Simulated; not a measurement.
**TiO2: levels of theory**

The task, for TiO2: compare levels of theory.

Computed with an electronic-structure code (DFT PBE, scalar-relativistic, plane waves, PAW, and further levels as typed in the inputs, unless a step's input says otherwise).

**What was measured.**

“Optimizing Photoelectrochemical UV Imaging Photodetection: Construction of Anatase/Rutile Heterophase Homojunctions and Oxygen Vacancies Engineering in MOF-Derived TiO2”, 2024, pmc:11243629 reports, for a powder of TiO2: band gap 3.02 eV (optical).

The results are compared with them further down.

**1. The system as given**

The structure is tetragonal, space group P4_2/mnm (No. 136). The conventional cell has a = 4.594 Å, b = 4.594 Å, c = 2.959 Å, α = 90.00°, β = 90.00°, γ = 90.00°. Ti (site symmetry mmm) is surrounded by 6 O at 1.95 to 1.98 Å. Around O (site symmetry m2m) lie 3 Ti at 1.95 to 1.98 Å.

As a file:

```
Ti O
1.0
     4.59400    0.00000    0.00000
     0.00000    4.59400    0.00000
     0.00000    0.00000    2.95900
Ti O
2 4
Direct
  0.00000 0.00000 0.00000
  0.50000 0.50000 0.50000
  0.30480 0.30480 0.00000
  0.69520 0.69520 0.00000
  0.80480 0.19520 0.50000
  0.19520 0.80480 0.50000
```

**2. Single point: TiO2, no spin**

File input.yaml:

```yaml
crystal:
  lattice:
    - [4.594, 0.0, 0.0]
    - [0.0, 4.594, 0.0]
    - [0.0, 0.0, 2.959]
  atoms:
    - { symbol: Ti, position: [0.0, 0.0, 0.0] }
    - { symbol: Ti, position: [0.5, 0.5, 0.5] }
    - { symbol: O, position: [0.3048, 0.3048, 0.0] }
    - { symbol: O, position: [0.6952, 0.6952, 0.0] }
    - { symbol: O, position: [0.8048, 0.1952, 0.5] }
    - { symbol: O, position: [0.1952, 0.8048, 0.5] }
scf:
  occupations: { method: gaussian, width: 0.03 }
output:
  eigenstates: { nscf_kmesh: { grid: [8, 8, 8] } }
hamiltonian:
  xc: pbe
kpoints:
  mp_grid: { grid: [6, 6, 6] }
```

Run with:

```console
> dft run input.yaml --threads 4 --pin off --max-ram 10240MiB --backend cpu --events-out ev --progress --plain --runs-dir out
```

Log, cut to the lines that bear on the results:

```text
Warning: RAYON_NUM_THREADS=4 ignored (pool sized by the plan → 4); use --threads N
[...]
Pseudopotentials: kind: paw
Pseudopotential: Ti, paw, valence charge 12, recommended cutoff 420 eV (normal), Ti.paw
Pseudopotential: O, paw, valence charge 6, recommended cutoff 420 eV (normal), O.paw
Functional definition: PBE
[...]
Crystal: 6 atoms, lattice volume = 62.449 Å³
Basis set: ecut = 420 eV, 1217 PW (Γ)
Bands: 30, of which v1, the nominal top of the filled ones, is band 24 counted from 1 (23 counted from 0)
Symmetry: 16 space group operations
Space group: P42/mnm (ITA 136), of the structure as read, at distance tolerance 4.0e-5 Å
k-points: 40 of 216
[...]
SCF iter   1: F=—  HF=-7277.280461 eV  |F-HF|=—  |Δ(HF+E_count)|=         —  Δρ=2.14e-3  dr2=1.70e-3  ethr=1.77e-3  ⟨swp⟩=5.7  Hψ=4873  notcnv=0
[...]
SCF iter   6: F=-7277.281602 eV  HF=-7277.281602 eV  |F-HF|=7.14e-8  |Δ(HF+E_count)|=   1.59e-7  Δρ=1.12e-5  dr2=7.92e-8  ethr=2.08e-10  ⟨swp⟩=6.0  Hψ=3427  notcnv=0
[...]
NSCF: frozen V_eff on 75 k-points
SCF converged after 6 iterations
Free energy (F): -7277.281602 eV
[...]
E sigma→0 (E₀):  -7277.281602 eV
Fermi energy:    10.076573 eV
[...]
--- Band table (eV; the first three rows and the last of 40) ---
[...]
```

Wall time 1.9 s (4 threads of AMD EPYC 7R13 (Zen 3), shared host); peak memory 0.42 GiB.

**3. Single point: LDA**

Edit input.yaml of step 2 so:

```diff
@@ -17,3 +17,3 @@
 hamiltonian:
-  xc: pbe
+  xc: lda
 kpoints:
```

Run with:

```console
> dft run input.yaml --threads 4 --pin off --max-ram 10240MiB --backend cpu --events-out ev --progress --plain --runs-dir out
```

Log, cut to the lines that bear on the results:

```text
Warning: RAYON_NUM_THREADS=4 ignored (pool sized by the plan → 4); use --threads N
[...]
[... 3 set-up lines as earlier in the session ...]
Functional definition: SPW92
[...]
Crystal: 6 atoms, lattice volume = 62.449 Å³
Basis set: ecut = 420 eV, 1217 PW (Γ)
Bands: 30, of which v1, the nominal top of the filled ones, is band 24 counted from 1 (23 counted from 0)
[... 2 set-up lines as earlier in the session ...]
k-points: 40 of 216
[...]
SCF iter   1: F=—  HF=-7130.403667 eV  |F-HF|=—  |Δ(HF+E_count)|=         —  Δρ=2.34e-2  dr2=3.24e-1  ethr=1.77e-3  ⟨swp⟩=5.7  Hψ=4881  notcnv=0
[...]
SCF iter   7: F=-7130.338401 eV  HF=-7130.338401 eV  |F-HF|=2.34e-8  |Δ(HF+E_count)|=   1.55e-7  Δρ=1.06e-5  dr2=7.14e-8  ethr=2.08e-10  ⟨swp⟩=5.6  Hψ=3749  notcnv=0
[...]
NSCF: frozen V_eff on 75 k-points
SCF converged after 7 iterations
Free energy (F): -7130.338401 eV
[...]
E sigma→0 (E₀):  -7130.338401 eV
Fermi energy:    9.661365 eV
[...]
--- Band table (eV; the first three rows and the last of 40) ---
[...]
```

It took 2 s on 4 threads of AMD EPYC 7R13 (Zen 3), shared host; peak memory 0.42 GiB.

**4. Single point: r2SCAN**

Edit input.yaml of step 3 so:

```diff
@@ -17,3 +17,3 @@
 hamiltonian:
-  xc: lda
+  xc: r2scan
 kpoints:
```

Run with:

```console
> dft run input.yaml --threads 4 --pin off --max-ram 10240MiB --backend cpu --events-out ev --progress --plain --runs-dir out
```

Log, cut to the lines that bear on the results:

```text
Warning: RAYON_NUM_THREADS=4 ignored (pool sized by the plan → 4); use --threads N
[...]
[... 1 set-up line as earlier in the session ...]
Pseudopotential: Ti, paw, valence charge 12, recommended cutoff 500 eV (meta_gga), Ti.paw
Pseudopotential: O, paw, valence charge 6, recommended cutoff 500 eV (meta_gga), O.paw
Functional definition: r2SCAN
[...]
Crystal: 6 atoms, lattice volume = 62.449 Å³
Basis set: ecut = 500 eV, 1559 PW (Γ), exchange–correlation on 144×144×96 points (64 copies of the dense FFT grid, shifted against one another)
Bands: 30, of which v1, the nominal top of the filled ones, is band 24 counted from 1 (23 counted from 0)
[... 2 set-up lines as earlier in the session ...]
k-points: 40 of 216
[...]
SCF iter   1: F=—  HF=-7292.562201 eV  |F-HF|=—  |Δ(HF+E_count)|=         —  Δρ=2.75e-2  dr2=5.52e-1  dr2_τ=3.85e-1  ethr=1.77e-3  ⟨swp⟩=5.9  Hψ=4924  notcnv=0
[...]
SCF iter   8: F=-7292.577212 eV  HF=-7292.577212 eV  |F-HF|=2.99e-9  |Δ(HF+E_count)|=   2.97e-8  Δρ=2.82e-6  dr2=5.53e-9  dr2_τ=9.47e-11  ethr=2.08e-10  ⟨swp⟩=7.4  Hψ=3315  notcnv=0
[...]
NSCF: frozen V_eff on 75 k-points
SCF converged after 8 iterations
Free energy (F): -7292.577212 eV
[...]
E sigma→0 (E₀):  -7292.577212 eV
Fermi energy:    9.914366 eV
[...]
--- Band table (eV; the first three rows and the last of 40) ---
[...]
```

Run time: 3.4 s. Hardware: 4 threads of AMD EPYC 7R13 (Zen 3), shared host; peak memory 0.55 GiB.

**5. The runs side by side**

```
step   level  volume (Å³/atom)  pressure (GPa)  energy (eV)  gap on the mesh (eV)  gap less the measured one (eV)   time
   2     PBE             10.41             n/a    -7277.282                  1.89                           -1.13  1.9 s
   3     LDA             10.41             n/a    -7130.338                  1.80                           -1.22    2 s
   4  r2SCAN             10.41             n/a    -7292.577                  2.22                           -0.80  3.4 s
```

Totals of different systems or levels have different zeros; only balanced differences at one level mean anything.

What this shows: The gap on the mesh runs from 1.80 eV with LDA to 2.22 eV with r2SCAN. The measured gap used in the table is 3.02 eV (optical; powder; “Optimizing Photoelectrochemical UV Imaging Photodetection: Construction of Anatase/Rutile Heterophase Homojunctions and Oxygen Vacancies Engineering in MOF-Derived TiO2”, 2024, pmc:11243629); excitons, temperature and zero-point motion are not in these runs.

These are semilocal Kohn-Sham gaps, which aren't the measured quantity. Such gaps usually fall short of the measured ones.
